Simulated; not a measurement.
**MgB2: energies, forces and stress near the listed structure**

Aim: see how energy, forces, stress and gap of MgB2 answer to random distortions, further strains and shifts, swapped elements, distortions that keep the symmetry. Nothing is relaxed unless a step says so.

Method: DFT PBEsol, scalar-relativistic, plane waves, PAW.

1 further run of the same task is left out (set aside as unsound or not needed).

### 1 The structure to begin with

The structure is hexagonal, space group P6/mmm (No. 191). Conventional cell: a = 3.085 Å, b = 3.085 Å, c = 3.523 Å, α = 90.00°, β = 90.00°, γ = 120.00°. Mg (site symmetry 6/mmm) is surrounded by 12 B at 2.51 Å. B (site symmetry -6m2) has 3 B at 1.78 Å and 6 Mg at 2.51 Å as nearest neighbours.

Coordinates:

```cif
data_structure
_symmetry_space_group_name_H-M 'P6/mmm'
_symmetry_Int_Tables_number 191
_cell_length_a 3.0850
_cell_length_b 3.0850
_cell_length_c 3.5230
_cell_angle_alpha 90.000
_cell_angle_beta 90.000
_cell_angle_gamma 120.000
_cell_volume 29.04
loop_
_atom_site_label
_atom_site_type_symbol
_atom_site_symmetry_multiplicity
_atom_site_Wyckoff_symbol
_atom_site_fract_x
_atom_site_fract_y
_atom_site_fract_z
_atom_site_occupancy
Mg1 Mg 1 a 0.00000 0.00000 0.00000 1
B1 B 2 d 0.33333 0.66667 0.50000 1
```

The structure comes from the Crystallography Open Database.

### 2 A change within the space group

The change: strain xx, yy, zz, yz, xz, xy = +2.6, +2.6, +8.6, +0.0, +0.0, +0.0 %.

Contents of input.yaml:

```yaml
crystal:
  lattice:
    - [3.165920274, 0.0, 0.0]
    - [-1.5829601371, 2.7417673837, 0.0]
    - [0.0, 0.0, 3.82678829]
  atoms:
    - { symbol: Mg, position: [0.0, 0.0, 0.0] }
    - { symbol: B, position: [0.3333333333, 0.6666666667, 0.5] }
    - { symbol: B, position: [0.6666666667, 0.3333333333, 0.5] }
basis:
  ecutwfc: 420
kpoints:
  mp_grid: { grid: [15, 15, 12] }
hamiltonian:
  xc: pbesol
scf:
  occupations: { method: gaussian, width: 0.1 }
output:
  forces: true
  stress: true
  eigenvalues: true
```

The program printed (excerpt; [...] marks lines left out):

```text
Warning: RAYON_NUM_THREADS=1 ignored (pool sized by the plan → 1); use --threads N
[...]
Pseudopotentials: kind: paw
Pseudopotential: Mg, paw, valence charge 10, recommended cutoff 420 eV (normal), Mg.paw
Pseudopotential: B, paw, valence charge 3, recommended cutoff 420 eV (normal), B.paw
Functional definition: PBEsol
[...]
Crystal: 3 atoms, lattice volume = 33.217 Å³
Basis set: ecut = 420 eV, 625 PW (Γ), exchange–correlation on 48×48×54 points (8 copies of the dense FFT grid, shifted against one another)
Bands: 12, of which v1, the nominal top of the filled ones, is band 8 counted from 1 (7 counted from 0)
Symmetry: 24 space group operations
Space group: P6/mmm (ITA 191), of the structure as read, at distance tolerance 3.2e-5 Å
k-points: 189 of 2700
[...]
SCF iter   1: F=—  HF=-2217.495886 eV  |F-HF|=—  |Δ(HF+E_count)|=         —  Δρ=3.87e-3  dr2=7.76e-3  ethr=1.77e-3  ⟨swp⟩=5.0  Hψ=11899  notcnv=0
[...]
SCF iter   6: F=-2217.493885 eV  HF=-2217.493885 eV  |F-HF|=5.00e-11  |Δ(HF+E_count)|=   1.89e-9  Δρ=1.16e-6  dr2=3.30e-10  ethr=1.27e-10  ⟨swp⟩=2.1  Hψ=7488  notcnv=0
[...]
SCF converged after 6 iterations
Free energy (F): -2217.493885 eV
[...]
E sigma→0 (E₀):  -2217.491918 eV
Entropy (-TS):   -0.003934 eV (-1.311 meV/atom)
Fermi energy:    7.849559 eV
[...]
--- Forces (eV/Å), atoms counted from 1 ---
  atom   1  Mg    -0.00000000     0.00000000     0.00000000
  atom   2  B      0.00000000    -0.00000000     0.00000000
  atom   3  B     -0.00000000     0.00000000    -0.00000000
[...]
--- Stress (GPa, compression-positive) ---
      -14.265395       0.000000       0.000000
        0.000000     -14.265395       0.000000
        0.000000       0.000000     -20.387166
  P = ⅓ Tr σ = -16.3060 GPa (-163.060 kbar)
--- Band table (eV; the first three rows and the last of 189) ---
  k-point 0: bands = ["-67.4910", "-34.4357", "-34.4357", "-34.4044", "-3.8622", "4.6321", "8.1965", "8.3306", "8.3306", "14.0639", "14.0639", "15.3327"]
[...]
```

It took 2.7 s on 1 thread of an x86-64 CPU, shared host; peak memory 0.41 GiB.

### 3 A distortion that keeps the symmetry

Against the listed cell: strain xx, yy, zz, yz, xz, xy = -1.8, -1.8, +7.2, +0.0, +0.0, +0.0 %.

Edit input.yaml of step 2 so:

```diff
@@ -2,5 +2,5 @@
   lattice:
-    - [3.165920274, 0.0, 0.0]
-    - [-1.5829601371, 2.7417673837, 0.0]
-    - [0.0, 0.0, 3.82678829]
+    - [3.0307355431, 0.0, 0.0]
+    - [-1.5153677716, 2.6246939725, 0.0]
+    - [0.0, 0.0, 3.77810043]
   atoms:
```

The program printed (excerpt; [...] marks lines left out):

```text
Warning: RAYON_NUM_THREADS=1 ignored (pool sized by the plan → 1); use --threads N
[...]
[... 4 set-up lines as earlier in the session ...]
[...]
Crystal: 3 atoms, lattice volume = 30.054 Å³
Basis set: ecut = 420 eV, 577 PW (Γ), exchange–correlation on 48×48×54 points (8 copies of the dense FFT grid, shifted against one another)
Bands: 12, of which v1, the nominal top of the filled ones, is band 8 counted from 1 (7 counted from 0)
[... 1 set-up line as earlier in the session ...]
Space group: P6/mmm (ITA 191), of the structure as read, at distance tolerance 3.1e-5 Å
k-points: 189 of 2700
[...]
SCF iter   1: F=—  HF=-2217.648373 eV  |F-HF|=—  |Δ(HF+E_count)|=         —  Δρ=4.48e-3  dr2=9.38e-3  ethr=1.77e-3  ⟨swp⟩=5.0  Hψ=12048  notcnv=0
[...]
the search or the solves at the SCF's close seem to have found levels that the self-consistency loop had missed (the run counts 1). By its estimate they hold under 1e-12 electrons; where the run keeps them, the occupations were computed again with them
[...]
SCF converged after 6 iterations
Free energy (F): -2217.645644 eV
[...]
E sigma→0 (E₀):  -2217.643929 eV
Entropy (-TS):   -0.003431 eV (-1.144 meV/atom)
Fermi energy:    8.944358 eV
[...]
--- Forces (eV/Å), atoms counted from 1 ---
  atom   1  Mg    -0.00000000    -0.00000000     0.00000000
  atom   2  B     -0.00000000    -0.00000000     0.00000000
  atom   3  B      0.00000000     0.00000000     0.00000000
[...]
--- Stress (GPa, compression-positive) ---
        4.066899      -0.000000       0.000000
       -0.000000       4.066899       0.000000
        0.000000       0.000000     -19.526706
  P = ⅓ Tr σ = -3.7976 GPa (-37.976 kbar)
--- Band table (eV; the first three rows and the last of 189) ---
  k-point 0: bands = ["-66.2955", "-33.2374", "-33.2374", "-33.2044", "-3.4195", "5.1595", "8.9701", "9.6126", "9.6126", "15.8660", "15.8660", "17.9904"]
[...]
```

Wall time 3.4 s (1 thread of an x86-64 CPU, shared host); peak memory 0.38 GiB.

### 4 A change within the space group

The change: strain xx, yy, zz, yz, xz, xy = +1.7, +1.7, +10.7, +0.0, +0.0, +0.0 %.

Edit input.yaml of step 3 so:

```diff
@@ -2,5 +2,5 @@
   lattice:
-    - [3.0307355431, 0.0, 0.0]
-    - [-1.5153677716, 2.6246939725, 0.0]
-    - [0.0, 0.0, 3.77810043]
+    - [3.1371680674, 0.0, 0.0]
+    - [-1.5685840338, 2.7168672424, 0.0]
+    - [0.0, 0.0, 3.89964393]
   atoms:
```

The program printed (excerpt; [...] marks lines left out):

```text
Warning: RAYON_NUM_THREADS=1 ignored (pool sized by the plan → 1); use --threads N
[...]
[... 4 set-up lines as earlier in the session ...]
[...]
Crystal: 3 atoms, lattice volume = 33.238 Å³
Basis set: ecut = 420 eV, 637 PW (Γ), exchange–correlation on 48×48×54 points (8 copies of the dense FFT grid, shifted against one another)
Bands: 12, of which v1, the nominal top of the filled ones, is band 8 counted from 1 (7 counted from 0)
[... 2 set-up lines as earlier in the session ...]
k-points: 189 of 2700
[...]
SCF iter   1: F=—  HF=-2217.456941 eV  |F-HF|=—  |Δ(HF+E_count)|=         —  Δρ=4.04e-3  dr2=8.42e-3  ethr=1.77e-3  ⟨swp⟩=5.0  Hψ=12043  notcnv=0
[...]
the search or the solves at the SCF's close seem to have found levels that the self-consistency loop had missed (the run counts 1). By its estimate they hold under 1e-12 electrons; where the run keeps them, the occupations were computed again with them
[...]
SCF converged after 6 iterations
Free energy (F): -2217.454667 eV
[...]
E sigma→0 (E₀):  -2217.452738 eV
Entropy (-TS):   -0.003858 eV (-1.286 meV/atom)
Fermi energy:    7.882575 eV
[...]
--- Forces (eV/Å), atoms counted from 1 ---
  atom   1  Mg     0.00000000    -0.00000000     0.00000000
  atom   2  B      0.00000000    -0.00000000     0.00000000
  atom   3  B     -0.00000000     0.00000000     0.00000000
[...]
--- Stress (GPa, compression-positive) ---
      -10.866461       0.000000      -0.000000
        0.000000     -10.866461       0.000000
       -0.000000       0.000000     -23.748507
  P = ⅓ Tr σ = -15.1605 GPa (-151.605 kbar)
--- Band table (eV; the first three rows and the last of 189) ---
  k-point 0: bands = ["-67.5708", "-34.5161", "-34.5161", "-34.4795", "-3.8708", "4.4148", "7.7783", "8.4588", "8.4588", "14.3437", "14.3437", "15.7704"]
[...]
```

Wall time 3.6 s (1 thread of an x86-64 CPU, shared host); peak memory 0.4 GiB.

### 5 A distortion of lower symmetry

The change: strain xx, yy, zz, yz, xz, xy = +8.6, -2.9, +3.6, +0.0, +0.0, +0.0 %; atoms moved by 0.10 Å root mean square, at most 0.12 Å.

Contents of input.yaml:

```yaml
crystal:
  lattice:
    - [3.349416116, 0.0, 0.0]
    - [-1.674708058, 2.5933283439, 0.0]
    - [0.0, 0.0, 3.64852449]
  atoms:
    - { symbol: Mg, position: [0.0, 0.0, 0.0] }
    - { symbol: B, position: [0.3562541313, 0.7125082628, 0.5] }
    - { symbol: B, position: [0.6437458687, 0.2874917372, 0.5] }
basis:
  ecutwfc: 420
kpoints:
  mp_grid: { grid: [14, 14, 10] }
hamiltonian:
  xc: pbesol
scf:
  occupations: { method: gaussian, width: 0.1 }
output:
  forces: true
  stress: true
  eigenvalues: true
```

The program printed (excerpt; [...] marks lines left out):

```text
Warning: RAYON_NUM_THREADS=1 ignored (pool sized by the plan → 1); use --threads N
[...]
[... 4 set-up lines as earlier in the session ...]
[...]
Crystal: 3 atoms, lattice volume = 31.692 Å³
Basis set: ecut = 420 eV, 609 PW (Γ), exchange–correlation on 48×48×50 points (8 copies of the dense FFT grid, shifted against one another)
Bands: 12, of which v1, the nominal top of the filled ones, is band 8 counted from 1 (7 counted from 0)
Symmetry: 8 space group operations
Space group: Cmmm (ITA 65), of the structure as read, at distance tolerance 3.2e-5 Å
k-points: 342 of 1960
[...]
SCF iter   1: F=—  HF=-2216.976157 eV  |F-HF|=—  |Δ(HF+E_count)|=         —  Δρ=3.35e-3  dr2=2.83e-3  ethr=1.77e-3  ⟨swp⟩=5.0  Hψ=21722  notcnv=0
[...]
SCF iter   6: F=-2216.975730 eV  HF=-2216.975730 eV  |F-HF|=1.10e-10  |Δ(HF+E_count)|=   1.46e-8  Δρ=2.18e-6  dr2=1.20e-9  ethr=4.59e-10  ⟨swp⟩=2.5  Hψ=14404  notcnv=0
[...]
SCF converged after 6 iterations
Free energy (F): -2216.975730 eV
[...]
E sigma→0 (E₀):  -2216.974422 eV
Entropy (-TS):   -0.002616 eV (-0.872 meV/atom)
Fermi energy:    8.299619 eV
[...]
--- Forces (eV/Å), atoms counted from 1 ---
  atom   1  Mg     0.00000000     0.00000000     0.00000000
  atom   2  B      0.00000000    -4.94621237     0.00000000
  atom   3  B      0.00000000     4.94621237     0.00000000
[...]
--- Stress (GPa, compression-positive) ---
      -27.138271       0.000000       0.000000
        0.000000      27.874992       0.000000
        0.000000       0.000000     -10.948168
  P = ⅓ Tr σ = -3.4038 GPa (-34.038 kbar)
--- Band table (eV; the first three rows and the last of 342) ---
  k-point 0: bands = ["-66.8723", "-33.8171", "-33.8115", "-33.7934", "-3.6861", "5.2814", "7.3256", "9.6724", "9.8291", "11.8232", "13.8097", "17.9155"]
[...]
```

Wall time 4.7 s (1 thread of an x86-64 CPU, shared host); peak memory 0.45 GiB.

### 6 Random moves and strain, cell strained

The change: strain xx, yy, zz, yz, xz, xy = +2.7, +0.3, +1.4, -0.4, +1.0, +2.0 %; atoms moved by 0.03 Å root mean square, at most 0.04 Å.

Contents of input.yaml:

```yaml
crystal:
  lattice:
    - [3.1693446248, 0.0617000141, 0.0301096069]
    - [-1.5312385328, 2.6480525349, -0.025581258]
    - [0.03438448, -0.01388062, 3.5733789]
  atoms:
    - { symbol: Mg, position: [0.0068778189, 0.0016843278, 0.0010843032] }
    - { symbol: B, position: [0.3190865987, 0.6622574708, 0.5034516037] }
    - { symbol: B, position: [0.6740355823, 0.3360582014, 0.4954640931] }
basis:
  ecutwfc: 420
kpoints:
  mp_grid: { grid: [14, 14, 10] }
hamiltonian:
  xc: pbesol
scf:
  occupations: { method: gaussian, width: 0.1 }
output:
  forces: true
  stress: true
  eigenvalues: true
```

The program printed (excerpt; [...] marks lines left out):

```text
Warning: RAYON_NUM_THREADS=1 ignored (pool sized by the plan → 1); use --threads N
[...]
[... 4 set-up lines as earlier in the session ...]
[...]
Crystal: 3 atoms, lattice volume = 30.324 Å³
Basis set: ecut = 420 eV, 567 PW (Γ), exchange–correlation on 48×48×48 points (8 copies of the dense FFT grid, shifted against one another)
Bands: 12, of which v1, the nominal top of the filled ones, is band 8 counted from 1 (7 counted from 0)
Symmetry: 1 space group operations
Space group: P1 (ITA 1), of the structure as read, at distance tolerance 3.1e-5 Å
k-points: 984 of 1960 (time reversal used)
[...]
SCF iter   1: F=—  HF=-2217.692388 eV  |F-HF|=—  |Δ(HF+E_count)|=         —  Δρ=4.23e-3  dr2=6.29e-3  ethr=1.77e-3  ⟨swp⟩=5.0  Hψ=61899  notcnv=0
[...]
SCF iter   6: F=-2217.690702 eV  HF=-2217.690702 eV  |F-HF|=1.22e-9  |Δ(HF+E_count)|=   3.64e-9  Δρ=3.24e-6  dr2=3.57e-9  ethr=6.25e-10  ⟨swp⟩=4.4  Hψ=39554  notcnv=0
[...]
SCF converged after 6 iterations
Free energy (F): -2217.690702 eV
[...]
E sigma→0 (E₀):  -2217.688915 eV
Entropy (-TS):   -0.003574 eV (-1.191 meV/atom)
Fermi energy:    8.689249 eV
[...]
--- Forces (eV/Å), atoms counted from 1 ---
  atom   1  Mg    -0.10250855    -0.01835365    -0.01991334
  atom   2  B      0.24802530     0.06476598    -0.25577353
  atom   3  B     -0.14551515    -0.04641290     0.27569450
[...]
--- Stress (GPa, compression-positive) ---
      -13.637506      -5.798615      -1.249383
       -5.798615      -6.611251       0.574738
       -1.249383       0.574738      -6.069589
  P = ⅓ Tr σ = -8.7728 GPa (-87.728 kbar)
--- Band table (eV; the first three rows and the last of 984) ---
  k-point 0: bands = ["-66.1700", "-33.1141", "-33.1073", "-33.0963", "-3.4445", "5.8607", "8.5446", "9.5615", "10.2208", "14.6299", "14.7694", "16.4901"]
[...]
```

Run time: 18 s. Hardware: 1 thread of an x86-64 CPU, shared host; peak memory 0.74 GiB.

Sizes of the forces (eV/Å): Mg1 0.11, B2 0.36, B3 0.32.

### 7 A distortion that keeps the symmetry

Against the listed cell: strain xx, yy, zz, yz, xz, xy = -1.7, -1.7, +7.3, +0.0, +0.0, +0.0 %.

Contents of input.yaml:

```yaml
crystal:
  lattice:
    - [3.0311674432, 0.0, 0.0]
    - [-1.5155837216, 2.625068009, 0.0]
    - [0.0, 0.0, 3.77859365]
  atoms:
    - { symbol: Mg, position: [0.0, 0.0, 0.0] }
    - { symbol: B, position: [0.3333333333, 0.6666666667, 0.5] }
    - { symbol: B, position: [0.6666666667, 0.3333333333, 0.5] }
basis:
  ecutwfc: 420
kpoints:
  mp_grid: { grid: [15, 15, 12] }
hamiltonian:
  xc: pbesol
scf:
  occupations: { method: gaussian, width: 0.1 }
output:
  forces: true
  stress: true
  eigenvalues: true
```

The program printed (excerpt; [...] marks lines left out):

```text
Warning: RAYON_NUM_THREADS=1 ignored (pool sized by the plan → 1); use --threads N
[...]
[... 4 set-up lines as earlier in the session ...]
[...]
Crystal: 3 atoms, lattice volume = 30.066 Å³
Basis set: ecut = 420 eV, 577 PW (Γ), exchange–correlation on 48×48×54 points (8 copies of the dense FFT grid, shifted against one another)
Bands: 12, of which v1, the nominal top of the filled ones, is band 8 counted from 1 (7 counted from 0)
[... 2 set-up lines as earlier in the session ...]
k-points: 189 of 2700
[...]
SCF iter   1: F=—  HF=-2217.648110 eV  |F-HF|=—  |Δ(HF+E_count)|=         —  Δρ=4.48e-3  dr2=9.37e-3  ethr=1.77e-3  ⟨swp⟩=5.0  Hψ=12042  notcnv=0
[...]
the search or the solves at the SCF's close seem to have found levels that the self-consistency loop had missed (the run counts 1). By its estimate they hold under 1e-12 electrons; where the run keeps them, the occupations were computed again with them
[...]
SCF converged after 6 iterations
Free energy (F): -2217.645384 eV
[...]
E sigma→0 (E₀):  -2217.643668 eV
Entropy (-TS):   -0.003432 eV (-1.144 meV/atom)
Fermi energy:    8.939793 eV
[...]
--- Forces (eV/Å), atoms counted from 1 ---
  atom   1  Mg     0.00000000     0.00000000     0.00000000
  atom   2  B     -0.00000000    -0.00000000     0.00000000
  atom   3  B      0.00000000     0.00000000     0.00000000
[...]
--- Stress (GPa, compression-positive) ---
        3.993712       0.000000       0.000000
        0.000000       3.993712       0.000000
        0.000000       0.000000     -19.549893
  P = ⅓ Tr σ = -3.8542 GPa (-38.542 kbar)
--- Band table (eV; the first three rows and the last of 189) ---
  k-point 0: bands = ["-66.3009", "-33.2428", "-33.2428", "-33.2098", "-3.4215", "5.1563", "8.9650", "9.6077", "9.6077", "15.8595", "15.8595", "17.9809"]
[...]
```

Run time: 3.3 s. Hardware: 1 thread of an x86-64 CPU, shared host; peak memory 0.41 GiB.

### 8 Substitution of an element, cell strained: Mg → Ba, first probe

The change: Ba takes all sites of Mg, and lengths are scaled by 1.144 as a first guess of the size; strain xx, yy, zz, yz, xz, xy = -1.3, -1.3, +4.7, +0.0, +0.0, +0.0 %.

Contents of input.yaml:

```yaml
crystal:
  lattice:
    - [3.4820971442, 0.0, 0.0]
    - [-1.7410485721, 3.0155845854, 0.0]
    - [0.0, 0.0, 4.2182280675]
  atoms:
    - { symbol: Ba, position: [0.0, 0.0, 0.0] }
    - { symbol: B, position: [0.3333333333, 0.6666666667, 0.5] }
    - { symbol: B, position: [0.6666666667, 0.3333333333, 0.5] }
basis:
  ecutwfc: 420
kpoints:
  mp_grid: { grid: [6, 6, 4] }
hamiltonian:
  xc: pbesol
scf:
  occupations: { method: gaussian, width: 0.1 }
output:
  forces: true
  stress: true
  eigenvalues: true
```

The program printed (excerpt; [...] marks lines left out):

```text
Warning: RAYON_NUM_THREADS=1 ignored (pool sized by the plan → 1); use --threads N
[...]
[... 1 set-up line as earlier in the session ...]
Pseudopotential: Ba, paw, valence charge 10, recommended cutoff 420 eV (normal), Ba.paw
[... 2 set-up lines as earlier in the session ...]
[...]
Crystal: 3 atoms, lattice volume = 44.294 Å³
Basis set: ecut = 420 eV, 825 PW (Γ), exchange–correlation on 48×48×60 points (8 copies of the dense FFT grid, shifted against one another)
Bands: 12, of which v1, the nominal top of the filled ones, is band 8 counted from 1 (7 counted from 0)
[... 1 set-up line as earlier in the session ...]
Space group: P6/mmm (ITA 191), of the structure as read, at distance tolerance 3.5e-5 Å
k-points: 21 of 144
[...]
SCF iter   1: F=—  HF=-6166.436145 eV  |F-HF|=—  |Δ(HF+E_count)|=         —  Δρ=4.91e-3  dr2=1.05e-2  ethr=1.77e-3  ⟨swp⟩=7.5  Hψ=1880  notcnv=0
[...]
SCF iter   6: F=-6166.433223 eV  HF=-6166.433223 eV  |F-HF|=4.06e-9  |Δ(HF+E_count)|=   5.46e-9  Δρ=2.56e-6  dr2=6.04e-9  ethr=2.21e-10  ⟨swp⟩=2.9  Hψ=1018  notcnv=0
[...]
SCF converged after 6 iterations
Free energy (F): -6166.433223 eV
[...]
E sigma→0 (E₀):  -6166.425405 eV
Entropy (-TS):   -0.015636 eV (-5.212 meV/atom)
Fermi energy:    11.390493 eV
[...]
--- Forces (eV/Å), atoms counted from 1 ---
  atom   1  Ba    -0.00000000     0.00000000     0.00000000
  atom   2  B     -0.00000000    -0.00000000     0.00000000
  atom   3  B      0.00000000     0.00000000     0.00000000
[...]
--- Stress (GPa, compression-positive) ---
       -5.620632       0.000000      -0.000000
        0.000000      -5.620632      -0.000000
       -0.000000      -0.000000      24.175459
  P = ⅓ Tr σ = 4.3114 GPa (43.114 kbar)
--- Band table (eV; the first three rows and the last of 21) ---
  k-point 0: bands = ["-15.5250", "-0.9825", "0.5980", "0.5980", "2.1977", "10.9457", "10.9457", "11.7502", "11.8834", "14.5043", "16.8078", "16.8078"]
[...]
```

It took 0.84 s on 1 thread of an x86-64 CPU, shared host; peak memory 0.32 GiB.

### 9 One element swapped, cell strained: Mg → Ba

Edit input.yaml of step 8 so:

```diff
@@ -12,3 +12,3 @@
 kpoints:
-  mp_grid: { grid: [6, 6, 4] }
+  mp_grid: { grid: [15, 15, 10] }
 hamiltonian:
```

The program printed (excerpt; [...] marks lines left out):

```text
Warning: RAYON_NUM_THREADS=1 ignored (pool sized by the plan → 1); use --threads N
[...]
[... 4 set-up lines as earlier in the session ...]
[...]
Crystal: 3 atoms, lattice volume = 44.294 Å³
Basis set: ecut = 420 eV, 825 PW (Γ), exchange–correlation on 48×48×60 points (8 copies of the dense FFT grid, shifted against one another)
Bands: 12, of which v1, the nominal top of the filled ones, is band 8 counted from 1 (7 counted from 0)
[... 2 set-up lines as earlier in the session ...]
k-points: 162 of 2250
[...]
SCF iter   1: F=—  HF=-6166.510344 eV  |F-HF|=—  |Δ(HF+E_count)|=         —  Δρ=6.52e-3  dr2=1.69e-2  ethr=1.77e-3  ⟨swp⟩=8.0  Hψ=15093  notcnv=0
[...]
SCF iter   7: F=-6166.505862 eV  HF=-6166.505862 eV  |F-HF|=3.92e-9  |Δ(HF+E_count)|=   4.10e-7  Δρ=2.77e-6  dr2=6.82e-9  ethr=6.25e-10  ⟨swp⟩=4.0  Hψ=10389  notcnv=0
[...]
SCF converged after 7 iterations
Free energy (F): -6166.505862 eV
[...]
E sigma→0 (E₀):  -6166.502319 eV
Entropy (-TS):   -0.007085 eV (-2.362 meV/atom)
Fermi energy:    11.490475 eV
[...]
--- Forces (eV/Å), atoms counted from 1 ---
  atom   1  Ba    -0.00000000     0.00000000     0.00000000
  atom   2  B     -0.00000000    -0.00000000     0.00000000
  atom   3  B     -0.00000000     0.00000000     0.00000000
[...]
--- Stress (GPa, compression-positive) ---
       -5.832822       0.000000      -0.000000
        0.000000      -5.832822      -0.000000
       -0.000000      -0.000000      21.156245
  P = ⅓ Tr σ = 3.1635 GPa (31.635 kbar)
--- Band table (eV; the first three rows and the last of 162) ---
  k-point 0: bands = ["-15.5233", "-0.9818", "0.6020", "0.6020", "2.1826", "10.9320", "10.9320", "11.7358", "11.8887", "14.4918", "16.7956", "16.7956"]
[...]
```

Wall time 4.3 s (1 thread of an x86-64 CPU, shared host); peak memory 0.4 GiB.

### 10 Results

| step | case | energy (meV/atom) | pressure (GPa) | largest force (eV/Å) | gap on the mesh (eV) |
| --- | --- | --- | --- | --- | --- |
| 2 | a change within the space group | +0.0 | -16.3 | 0.00 | 0.00 |
| 3 | a distortion that keeps the symmetry | -50.7 | -3.8 | 0.00 | 0.00 |
| 4 | a change within the space group | +13.1 | -15.2 | 0.00 | 0.00 |
| 5 | a distortion of lower symmetry | +172.5* | -3.4 | 4.95 | 0.00 |
| 6 | random moves and strain, cell strained | -65.7* | -8.8 | 0.36 | 0.00 |
| 7 | a distortion that keeps the symmetry | -50.6 | -3.9 | 0.00 | 0.00 |
| 9 | one element swapped, cell strained: Mg → Ba | n/a | 3.2 | 0.00 | 0.00 |

Energies are counted from step 2, with the smearing taken to zero; a star marks another k mesh, which can shift energies by itself, so starred rows don't rank against the others. Other atoms or functionals have another zero of energy (n/a). A gap of 0.00 means none on the mesh at this level.

In words: Among the distorted cells of the listed formula and level the largest force, 4.95 eV/Å, comes in step 5, shared by 2 atoms. The distorted cells of the listed formula and level show no gap on the mesh.
